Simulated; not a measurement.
# C2H8AlClN (doublet): from a generated start to a stationary point

Where does this start of C2H8AlClN (doublet) end when it is relaxed?

The runs use an electronic-structure code, Gaussian basis; UKS PBE0/def2-SVP.

## 1. The starting structure

13 atoms, charge 0, spin multiplicity 2.

Atoms are counted from 1 here; the program's logs count them from 0.

Bond lengths: C1–N2 1.442 Å, C1–H6 1.135 Å, C1–H7 1.143 Å, C1–H8 1.046 Å, N2–Al3 1.901 Å, N2–H9 1.045 Å, N2–H10 1.026 Å, Al3–C4 2.010 Å, Al3–Cl5 2.200 Å, C4–H11 1.161 Å, C4–H12 1.029 Å, C4–H13 1.049 Å. Angles: N2–C1–H6 108.3°, N2–C1–H7 106.6°, N2–C1–H8 114.3°, H6–C1–H7 105.5°, H6–C1–H8 109.3°, H7–C1–H8 112.5°, C1–N2–Al3 110.2°, C1–N2–H9 112.2°, C1–N2–H10 107.9°, Al3–N2–H9 107.7°, Al3–N2–H10 109.3°, H9–N2–H10 109.6°, N2–Al3–C4 110.7°, N2–Al3–Cl5 111.0°, C4–Al3–Cl5 111.5°, Al3–C4–H11 105.2°, Al3–C4–H12 110.2°, Al3–C4–H13 110.1° and more.

As a file:

| atom | x (Å) | y (Å) | z (Å) |
| --- | --- | --- | --- |
| C1 | -1.2516 | -0.0162 | -1.2314 |
| N2 | -0.1239 | 0.8409 | -0.9630 |
| Al3 | 0.4862 | 0.5826 | 0.8185 |
| C4 | 1.0271 | -1.3307 | 1.1126 |
| Cl5 | -1.0338 | 1.2231 | 2.2749 |
| H6 | -2.1045 | 0.2937 | -0.5489 |
| H7 | -1.6041 | 0.2302 | -2.2908 |
| H8 | -1.0577 | -1.0358 | -1.1012 |
| H9 | -0.3625 | 1.8527 | -1.0732 |
| H10 | 0.6256 | 0.5902 | -1.6172 |
| H11 | 0.0350 | -1.9012 | 1.3055 |
| H12 | 1.5676 | -1.4172 | 1.9834 |
| H13 | 1.4413 | -1.7272 | 0.2347 |

The start is a generated structure. Sticks and bond lists go by distance. 

## 2. Relaxation

Input file in.yaml:

```yaml
crystal:
  periodic: [false, false, false]
  atoms:
    - {symbol: C, position_ang: [-1.251600, -0.016200, -1.231400]}
    - {symbol: N, position_ang: [-0.123900, 0.840900, -0.963000]}
    - {symbol: Al, position_ang: [0.486200, 0.582600, 0.818500]}
    - {symbol: C, position_ang: [1.027100, -1.330700, 1.112600]}
    - {symbol: Cl, position_ang: [-1.033800, 1.223100, 2.274900]}
    - {symbol: H, position_ang: [-2.104500, 0.293700, -0.548900]}
    - {symbol: H, position_ang: [-1.604100, 0.230200, -2.290800]}
    - {symbol: H, position_ang: [-1.057700, -1.035800, -1.101200]}
    - {symbol: H, position_ang: [-0.362500, 1.852700, -1.073200]}
    - {symbol: H, position_ang: [0.625600, 0.590200, -1.617200]}
    - {symbol: H, position_ang: [0.035000, -1.901200, 1.305500]}
    - {symbol: H, position_ang: [1.567600, -1.417200, 1.983400]}
    - {symbol: H, position_ang: [1.441300, -1.727200, 0.234700]}
basis:
  gaussian: {orbitals: def2-SVP}
magnetization: {spin_polarized: true, initial_magnetization: 1}
hamiltonian: {xc: pbe0}
relax: {f_tol: 0.01, max_steps: 150}
```

Command:

```bash
$ dft run in.yaml --threads 1 --pin off --events-out ev --progress --plain --max-ram 24576MiB --backend cuda --devices 0, --max-vram 18GiB
```

The log of the run:

```text
Functional definition: PBE0
  name "PBE0"
  cite "Adamo & Barone, J. Chem. Phys. 110, 6158 (1999) doi:10.1063/1.478522"
  cite "Perdew, Burke & Ernzerhof, Phys. Rev. Lett. 77, 3865 (1996) doi:10.1103/PhysRevLett.77.3865"
  parent pbe
  parameter a = 0.25
  parameter kappa = 0.804
  parameter beta = 0.06672455060314922
  exchange = (1 - a)*pbe_x(kappa = kappa, mu = beta*pi^2/3) + a*exact_x
  correlation = pbe_c(beta = beta)
1269 factors; integrals over basis functions are off by at most 5.0e-4 eV
mean field evaluation 1: about -22785.7169 eV, gradient 4.3e1 eV
mean field evaluation 2: about -22782.0002 eV, gradient 4.9e1 eV
mean field evaluation 4: about -22794.7725 eV, gradient 1.7e0 eV
mean field evaluation 8: about -22794.8112 eV, gradient 1.3e-1 eV
mean field evaluation 16: about -22794.8113 eV, gradient 1.6e-4 eV
mean field -22794.81134956 eV, -837.6938662182 hartree, gradient 6.5e-5 eV, S^2 0.750895; 0 other end points of the search recorded, 0 dependent functions left out
the calculation of the forces begins
reference -22794.81138257 eV, -837.6938674312 hartree; 29, 28 occupied and 89, 90 virtual orbitals, 1269 factors
relax step   1: F+E_penalty+E_count = -22794.81134956 eV  Δ(F+E_penalty+E_count) = +0.000e0 eV  max|allowed force component| = 4.869e0 eV/Å  Δτ_max = 0.0000 Å  (31 SCF iters, accepted)
these checks for a lower state are left out or cut short: starts, cluster_reference, orbital_swaps, neighbouring_geometries, increment
1269 factors; integrals over basis functions are off by at most 4.7e-4 eV
mean field -22795.52325846 eV, -837.7200283879 hartree, gradient 1.8e-5 eV, S^2 0.750956; 0 other end points of the search recorded, 0 dependent functions left out
the calculation of the forces begins
reference -22795.52329109 eV, -837.7200295870 hartree; 29, 28 occupied and 89, 90 virtual orbitals, 1269 factors
relax step   2: F+E_penalty+E_count = -22795.52325846 eV  Δ(F+E_penalty+E_count) = -7.119e-1 eV  max|allowed force component| = 1.483e0 eV/Å  Δτ_max = 0.1933 Å  (32 SCF iters, accepted)
these checks for a lower state are left out or cut short: starts, cluster_reference, orbital_swaps, neighbouring_geometries, increment
1269 factors; integrals over basis functions are off by at most 4.5e-4 eV
mean field evaluation 32: about -22795.6466 eV, gradient 2.7e-5 eV
mean field -22795.64658739 eV, -837.7245606424 hartree, gradient 2.7e-5 eV, S^2 0.750990; 0 other end points of the search recorded, 0 dependent functions left out
the calculation of the forces begins
reference -22795.64661999 eV, -837.7245618404 hartree; 29, 28 occupied and 89, 90 virtual orbitals, 1269 factors
relax step   3: F+E_penalty+E_count = -22795.64658739 eV  Δ(F+E_penalty+E_count) = -1.233e-1 eV  max|allowed force component| = 3.776e-1 eV/Å  Δτ_max = 0.1644 Å  (30 SCF iters, accepted)
these checks for a lower state are left out or cut short: starts, cluster_reference, orbital_swaps, neighbouring_geometries, increment
1269 factors; integrals over basis functions are off by at most 4.5e-4 eV
mean field -22795.66555710 eV, -837.7252577665 hartree, gradient 1.2e-5 eV, S^2 0.750979; 0 other end points of the search recorded, 0 dependent functions left out
the calculation of the forces begins
reference -22795.66558962 eV, -837.7252589613 hartree; 29, 28 occupied and 89, 90 virtual orbitals, 1269 factors
relax step   4: F+E_penalty+E_count = -22795.66555710 eV  Δ(F+E_penalty+E_count) = -1.897e-2 eV  max|allowed force component| = 1.058e-1 eV/Å  Δτ_max = 0.0459 Å  (31 SCF iters, accepted)
these checks for a lower state are left out or cut short: starts, cluster_reference, orbital_swaps, neighbouring_geometries, increment
1269 factors; integrals over basis functions are off by at most 4.5e-4 eV
mean field -22795.66880014 eV, -837.7253769457 hartree, gradient 1.1e-5 eV, S^2 0.750971; 0 other end points of the search recorded, 0 dependent functions left out
the calculation of the forces begins
reference -22795.66883260 eV, -837.7253781387 hartree; 29, 28 occupied and 89, 90 virtual orbitals, 1269 factors
relax step   5: F+E_penalty+E_count = -22795.66880014 eV  Δ(F+E_penalty+E_count) = -3.243e-3 eV  max|allowed force component| = 2.327e-2 eV/Å  Δτ_max = 0.0431 Å  (32 SCF iters, accepted)
these checks for a lower state are left out or cut short: starts, cluster_reference, orbital_swaps, neighbouring_geometries, increment
1269 factors; integrals over basis functions are off by at most 4.5e-4 eV
mean field -22795.66919264 eV, -837.7253913700 hartree, gradient 1.8e-5 eV, S^2 0.750970; 0 other end points of the search recorded, 0 dependent functions left out
the calculation of the forces begins
reference -22795.66922510 eV, -837.7253925627 hartree; 29, 28 occupied and 89, 90 virtual orbitals, 1269 factors
relax step   6: F+E_penalty+E_count = -22795.66919264 eV  Δ(F+E_penalty+E_count) = -3.925e-4 eV  max|allowed force component| = 1.702e-2 eV/Å  Δτ_max = 0.0168 Å  (27 SCF iters, accepted)
these checks for a lower state are left out or cut short: starts, cluster_reference, orbital_swaps, neighbouring_geometries, increment
1269 factors; integrals over basis functions are off by at most 4.5e-4 eV
mean field -22795.66935833 eV, -837.7253974590 hartree, gradient 1.4e-5 eV, S^2 0.750972; 0 other end points of the search recorded, 0 dependent functions left out
the calculation of the forces begins
reference -22795.66939077 eV, -837.7253986511 hartree; 29, 28 occupied and 89, 90 virtual orbitals, 1269 factors
relax step   7: F+E_penalty+E_count = -22795.66935833 eV  Δ(F+E_penalty+E_count) = -1.657e-4 eV  max|allowed force component| = 7.435e-3 eV/Å  Δτ_max = 0.0174 Å  (26 SCF iters, accepted)
these checks for a lower state are left out or cut short: starts, cluster_reference, orbital_swaps, neighbouring_geometries, increment
1269 factors; integrals over basis functions are off by at most 4.5e-4 eV
mean field evaluation 64: about -22795.6695 eV, gradient 1.8e-5 eV
mean field -22795.66945216 eV, -837.7254009072 hartree, gradient 1.8e-5 eV, S^2 0.750971; 0 other end points of the search recorded, 0 dependent functions left out
the calculation of the forces begins
reference -22795.66948459 eV, -837.7254020991 hartree; 29, 28 occupied and 89, 90 virtual orbitals, 1269 factors
relax step   8: F+E_penalty+E_count = -22795.66945216 eV  Δ(F+E_penalty+E_count) = -9.383e-5 eV  max|allowed force component| = 8.518e-3 eV/Å  Δτ_max = 0.0147 Å  (26 SCF iters, accepted)
these checks for a lower state are left out or cut short: starts, cluster_reference, orbital_swaps, neighbouring_geometries, increment
1269 factors; integrals over basis functions are off by at most 4.5e-4 eV
mean field -22795.66956025 eV, -837.7254048793 hartree, gradient 1.3e-5 eV, S^2 0.750972; 0 other end points of the search recorded, 0 dependent functions left out
the calculation of the forces begins
reference -22795.66959264 eV, -837.7254060699 hartree; 29, 28 occupied and 89, 90 virtual orbitals, 1269 factors
relax step   9: F+E_penalty+E_count = -22795.66956025 eV  Δ(F+E_penalty+E_count) = -1.081e-4 eV  max|allowed force component| = 1.290e-2 eV/Å  Δτ_max = 0.0233 Å  (26 SCF iters, accepted)
these checks for a lower state are left out or cut short: starts, cluster_reference, orbital_swaps, neighbouring_geometries, increment
1269 factors; integrals over basis functions are off by at most 4.5e-4 eV
mean field -22795.66961384 eV, -837.7254068488 hartree, gradient 2.6e-5 eV, S^2 0.750973; 0 other end points of the search recorded, 0 dependent functions left out
the calculation of the forces begins
reference -22795.66964622 eV, -837.7254080388 hartree; 29, 28 occupied and 89, 90 virtual orbitals, 1269 factors
relax step  10: F+E_penalty+E_count = -22795.66961384 eV  Δ(F+E_penalty+E_count) = -5.359e-5 eV  max|allowed force component| = 1.118e-2 eV/Å  Δτ_max = 0.0144 Å  (25 SCF iters, accepted)
these checks for a lower state are left out or cut short: starts, cluster_reference, orbital_swaps, neighbouring_geometries, increment
1269 factors; integrals over basis functions are off by at most 4.5e-4 eV
mean field -22795.66963373 eV, -837.7254075798 hartree, gradient 7.3e-6 eV, S^2 0.750973; 0 other end points of the search recorded, 0 dependent functions left out
the calculation of the forces begins
reference -22795.66966611 eV, -837.7254087695 hartree; 29, 28 occupied and 89, 90 virtual orbitals, 1269 factors
relax step  11: F+E_penalty+E_count = -22795.66963373 eV  Δ(F+E_penalty+E_count) = -1.989e-5 eV  max|allowed force component| = 8.421e-3 eV/Å  Δτ_max = 0.0044 Å  (25 SCF iters, accepted)
1269 factors; integrals over basis functions are off by at most 4.5e-4 eV
mean field evaluation 96: about -22795.6696 eV, gradient 1.2e-2 eV
mean field -22795.66963373 eV, -837.7254075798 hartree, gradient 7.3e-6 eV, S^2 0.750973; 1 other end points of the search recorded, 0 dependent functions left out
the calculation of the forces begins
reference -22795.66966611 eV, -837.7254087695 hartree; 29, 28 occupied and 89, 90 virtual orbitals, 1269 factors
Total energy: -22795.66966611 eV, -837.7254087695 hartree
Atom 0 at    -1.300336    -0.008205    -1.221360 Å, force     0.002095     0.000034     0.002667 eV/Å
Atom 1 at    -0.130667     0.841041    -0.944841 Å, force     0.002484     0.000836    -0.008421 eV/Å
Atom 2 at     0.702995     0.624475     0.953441 Å, force    -0.000844    -0.000768     0.000148 eV/Å
Atom 3 at     0.959754    -1.330516     1.115394 Å, force     0.000905    -0.002127    -0.004595 eV/Å
Atom 4 at    -1.053224     1.402767     1.986786 Å, force    -0.000052     0.000798    -0.000262 eV/Å
Atom 5 at    -2.038247     0.155937    -0.424515 Å, force     0.003105     0.000217    -0.004441 eV/Å
Atom 6 at    -1.756058     0.213597    -2.198580 Å, force     0.001314    -0.001069     0.002193 eV/Å
Atom 7 at    -0.993986    -1.062197    -1.196706 Å, force    -0.001947     0.004273     0.000455 eV/Å
Atom 8 at    -0.396568     1.827295    -0.997596 Å, force     0.000264    -0.006124     0.003571 eV/Å
Atom 9 at     0.592169     0.707323    -1.655299 Å, force    -0.006730     0.001130     0.004260 eV/Å
Atom 10 at     0.000139    -1.876809     1.117673 Å, force     0.002065     0.001036     0.000486 eV/Å
Atom 11 at     1.468883    -1.570426     2.063269 Å, force    -0.000072    -0.000401     0.001326 eV/Å
Atom 12 at     1.589847    -1.739183     0.306233 Å, force    -0.002589     0.002165     0.002612 eV/Å
Dipole moment:    -0.115966    -0.103609    -1.203425 e Å
```

Run time: 40 s. Hardware: 1 × NVIDIA H100 80GB HBM3 with 1 thread of AMD EPYC 7R13 (Zen 3), shared host; peak host memory 4 GiB.

Step by step:

| step | energy from step 1 (eV) | largest force component (eV/Å) |
| --- | --- | --- |
| 1 | 0.0000 | 4.8694 |
| 2 | -0.7119 | 1.4825 |
| 3 | -0.8352 | 0.3776 |
| 4 | -0.8542 | 0.1058 |
| 5 | -0.8574 | 0.0233 |
| 6 | -0.8578 | 0.0170 |
| 7 | -0.8580 | 0.0074 |
| 8 | -0.8581 | 0.0085 |
| 9 | -0.8582 | 0.0129 |
| 10 | -0.8583 | 0.0112 |
| 11 | -0.8583 | 0.0084 |

The force was under the threshold of 0.01 eV/Å already at step 7, but the program went on to step 11.

Bond lengths before and after, largest changes first:

| bond | before (Å) | after (Å) | change (Å) |
| --- | --- | --- | --- |
| N2–Al3 | 1.901 | 2.085 | +0.184 |
| C4–H12 | 1.029 | 1.102 | +0.074 |
| C4–H11 | 1.161 | 1.104 | -0.056 |
| C4–H13 | 1.049 | 1.104 | +0.055 |
| C1–H8 | 1.046 | 1.098 | +0.052 |
| C1–H7 | 1.143 | 1.101 | -0.043 |
| C1–H6 | 1.135 | 1.098 | -0.037 |
| Al3–C4 | 2.010 | 1.978 | -0.032 |

Mulliken charges at the end point, from the report:

C1 -0.01; N2 -0.32; Al3 0.42; C4 -0.45; Cl5 -0.40; H6 0.09; H7 0.06; H8 0.08; H9 0.18; H10 0.17; H11 0.06; H12 0.07; H13 0.05

At the end: Bond lengths: C1–N2 1.472 Å, C1–H6 1.098 Å, C1–H7 1.101 Å, C1–H8 1.098 Å, N2–Al3 2.085 Å, N2–H9 1.023 Å, N2–H10 1.022 Å, Al3–C4 1.978 Å, Al3–Cl5 2.181 Å, C4–H11 1.104 Å, C4–H12 1.102 Å, C4–H13 1.104 Å. Angles: N2–C1–H6 108.1°, N2–C1–H7 112.3°, N2–C1–H8 109.1°, H6–C1–H7 109.6°, H6–C1–H8 108.3°, H7–C1–H8 109.2°, C1–N2–Al3 115.4°, C1–N2–H9 109.9°, C1–N2–H10 110.8°, Al3–N2–H9 104.5°, Al3–N2–H10 109.7°, H9–N2–H10 105.9°, N2–Al3–C4 103.2°, N2–Al3–Cl5 94.1°, C4–Al3–Cl5 114.7°, Al3–C4–H11 112.1°, Al3–C4–H12 110.2°, Al3–C4–H13 112.3° and more.

## 3. Outcome

```
                  quantity           value
                     steps              11
             energy gained        0.858 eV
shift from the start (rms)         0.176 Å
              total energy  -22795.6697 eV
             dipole moment          5.83 D
                      ⟨S²⟩           0.751
```

**Reading.** The bonds of the start are those of the end. N2–Al3 went from 1.901 to 2.085 Å. No vibrations were run, so this is a stationary point, not a proven minimum, and this spin need not be the ground state's.
